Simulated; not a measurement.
Wanted: the native input for a run.

```yaml
Task: band structure
Functional: r2SCAN
Potentials_or_basis: built-in PAW
Cutoff: "500 eV (not typed: the program's choice for these potentials)"
k_mesh: 8 × 8 × 8
Occupations: fermi-dirac, width 0.05 eV
Spin: no spin polarisation
Path: "[[\"G\", \"L\", \"B1\"], [\"B\", \"Z\", \"G\", \"X\"], [\"Q\", \"F\", \"P1\", \"Z\"], [\"L\", \"P\"]]"
Points_for_each_segment_of_the_path: 14
```

Crystal: SrMg.

```xyz
2
Lattice="2.0418 1.1788 5.5224 -2.0418 1.1788 5.5224 0.0000 -2.3577 5.5224" Properties=species:S:1:pos:R:3 pbc="T T T"
Sr    0.0000    0.0000    8.2836
Mg    0.0000    0.0000    0.0000
```

The cell comes from a database or a generator and needn't be the stable form of this composition.

These files were run (other wordings do the same):

input.yaml

```yaml
crystal:
  lattice:
    - [2.0418069193, 1.1788377745, 5.5224155537]
    - [-2.0418069193, 1.1788377745, 5.5224155537]
    - [0.0, -2.357675549, 5.5224155537]
  atoms:
    - { symbol: Sr, position: [0.5, 0.5, 0.5] }
    - { symbol: Mg, position: [0.0, 0.0, 0.0] }
hamiltonian:
  xc: r2scan
  pseudopotentials: { kind: paw }
kpoints:
  mp_grid: { grid: [8, 8, 8] }
  band_path:
    path:
      - [[0.0, 0.0, 0.0], [0.5, 0.0, 0.0], [0.5, 0.1970446306, -0.1970446306]]
      - [[0.8029553694, 0.5, 0.1970446306], [0.5, 0.5, 0.5], [0.0, 0.0, 0.0], [0.3485223153, 0.0, -0.3485223153]]
      - [[0.6514776847, 0.3485223153, 0.0], [0.5, 0.5, 0.0], [0.6514776847, 0.6514776847, 0.1970446306], [0.5, 0.5, 0.5]]
      - [[0.5, 0.0, 0.0], [0.8029553694, 0.3485223153, 0.3485223153]]
    npoints: 14
scf:
  occupations: { method: fermi_dirac, width: 0.05 }
  n_extra_bands: 6
output:
  forces: true
  stress: true
  eigenvalues: true
  fatbands: true
```

Potentials or basis: built-in PAW.

Command:

```bash
$ dft run input.yaml --threads 2 --pin off --max-ram 5632MiB --backend cpu --events-out ev --progress --plain --runs-dir out
```

It gave:

- Pressure: 0.3 GPa
- Band gap on the k mesh: none (metal or under the smearing width)

Caveat: the PAW data sets come from PBE, with cores solved anew for the run's functional, which leaves a small shift of forces and pressure.

Run time: 16 s on 2 threads of Arm Neoverse V1 (shared host), peak memory 0.55 GiB.
